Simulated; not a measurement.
# MgTiH4 (P4/mmm): test of the smearing width, by script

How much does the smearing width move the energy of MgTiH4 (P4/mmm)? Wanted for MgTiH4 (P4/mmm): a test of the smearing width.

All numbers are computed with the Python package of the program. Level of theory: DFT r2SCAN, plane waves, PAW.

## 1. Starting point

It takes space group P4/mmm (No. 123, tetragonal). The conventional cell has a = 3.149 Å, b = 3.149 Å, c = 4.698 Å, α = 90.00°, β = 90.00°, γ = 90.00°. Mg (site symmetry 4/mmm) has 8 H at 2.01 Å as nearest neighbours. Ti (site symmetry 4/mmm) is surrounded by 8 H at 1.92 Å. H (site symmetry 2mm) has 2 Ti at 1.92 Å and 2 Mg at 2.01 Å as nearest neighbours.

No structure file is read: the coordinates are typed or built in the script.

## 2. The code

The input, mgtih4.py:

```python
import logging
import sys

import dft as az
import matplotlib.pyplot as plt

logging.basicConfig(stream=sys.stdout, format='[%(levelname)s] %(message)s')
log = logging.getLogger('mgtih4')
log.setLevel(logging.INFO)


def main() -> None:
    structure = (
        az.Lattice.from_parameters(3.14898, 3.14898, 4.69772, alpha=90, beta=90, gamma=90)
        .space_group(123, hermann_mauguin='P4/mmm')
        .atom('Mg', (0.5, 0.5, 0.5))
        .atom('Ti', (0.0, 0.0, 0.0))
        .atom('H', (0.0, 0.5, 0.76448))
    )

    base = structure.calculation()
    base = base.scf(tolerance=1e-10).kpoints(8, 8, 6)
    base = base.functional('r2scan').pseudopotentials('paw')

    rows = []
    for value in [0.3, 0.2, 0.1, 0.05]:
        rep = base.occupations('fermi_dirac', width=value).run(threads=1).report
        rows.append((value, rep['free_energy_ev'] / len(rep['lattice']['sites']), rep['n_iterations'], rep['n_kpoints']))

    log.info('  width (eV)   F/atom (eV)    iterations      k-points')
    for row in rows:
        log.info(f'{str(row[0]):>12s}  {row[1]:12.5f}  {row[2]:12d}  {row[3]:12d}')

    for row in rows[:-1]:
        shift = 1000 * (row[1] - rows[-1][1])
        log.info(f'{row[0]}: {shift:+.2f} meV/atom' + ('  (within 5 meV)' if abs(shift) < 5 else ''))
    plt.figure(figsize=(4.5, 3))
    plt.plot([str(row[0]) for row in rows], [1000 * (row[1] - rows[-1][1]) for row in rows], 'o-')
    plt.xlabel('width (eV)')
    plt.ylabel('F - F(last) (meV/atom)')
    plt.tight_layout()
    plt.savefig('smear.png', dpi=100)


if __name__ == '__main__':
    main()
```

## 3. What the engine is handed

The engine receives this input (first run):

```yaml
crystal:
  lattice:
    a: 3.14898
    b: 3.14898
    c: 4.69772
    alpha: 90.0
    beta: 90.0
    gamma: 90.0
  space_group: 123
  setting:
    hermann_mauguin: P4/mmm
  atoms:
    - { symbol: Mg, position: [0.5, 0.5, 0.5] }
    - { symbol: Ti, position: [0.0, 0.0, 0.0] }
    - { symbol: H, position: [0.0, 0.5, 0.76448] }
kpoints:
  mp_grid:
    grid: [8, 8, 6]
hamiltonian:
  xc: r2scan
  pseudopotentials:
    kind: paw
scf:
  convergence:
    dr2_threshold: 1.0e-10
  occupations:
    method: fermi_dirac
    width: 0.3
```

## 4. Running it

Run with:

```console
$ python mgtih4.py
```

Output:

```text
DeckWarning: basis.ecutwfc = 500 eV, auto-derived from the records' recommended cutoffs: set by Mg (their level for a meta-GGA)
[INFO]   width (eV)   F/atom (eV)    iterations      k-points
[INFO]          0.3    -749.46865            10            60
[INFO]          0.2    -749.44882            11            60
[INFO]          0.1    -749.43706            10            60
[INFO]         0.05    -749.43396            10            60
[INFO] 0.3: -34.69 meV/atom
[INFO] 0.2: -14.86 meV/atom
[INFO] 0.1: -3.09 meV/atom  (within 5 meV)
```

(Warnings from the package without file and line.)

Run time: 33 s. Hardware: 1 thread of Arm Neoverse V1, shared host; peak memory 0.51 GiB.

## 5. Inputs of later runs

The engine's inputs for the other runs:

Run 2, against run 1:

```diff
@@ -28 +28 @@
-    width: 0.3
+    width: 0.2
```

Run 3, against run 1:

```diff
@@ -28 +28 @@
-    width: 0.3
+    width: 0.1
```

Run 4, against run 1:

```diff
@@ -28 +28 @@
-    width: 0.3
+    width: 0.05
```

## 6. The runs side by side

From the records of these 4 runs:

```
run  width (eV)  energy from run 4 (meV/atom)  the same at zero width (meV/atom)  SCF cycles  CPU time (s)
  1         0.3                        -34.69                               0.14          10           8.2
  2         0.2                        -14.86                              -0.25          11           7.8
  3         0.1                         -3.09                              -0.22          10           7.5
  4        0.05                          0.00                               0.00          10           7.4
```

Energies are free energies F = E - TS of the smeared occupations. 

## 7. Summary of results

```
                              quantity           value
                         runs compared               4
       last run but one, from the last  -3.09 meV/atom
within 5 meV/atom of the last run from             0.1
```

Going from 0.05 to 0.3 eV changes F by -34.7 meV an atom. With this scheme F falls roughly as the square of the width; the report's estimate for zero width (energy_sigma0_ev) moves by only +0.1 meV. Notes:
- The mesh is modest for a metal, so energies can be off by several to tens of meV an atom and pressures by half a GPa or more; differences at equal mesh fare better.
- A Fermi-Dirac width this large means warm electrons, whose thermal share enters the free energy.
- The narrowest width needs the finest mesh, so the last row is no converged reference.
- The structure comes from a database of computed cells and needn't be a stable or known phase.
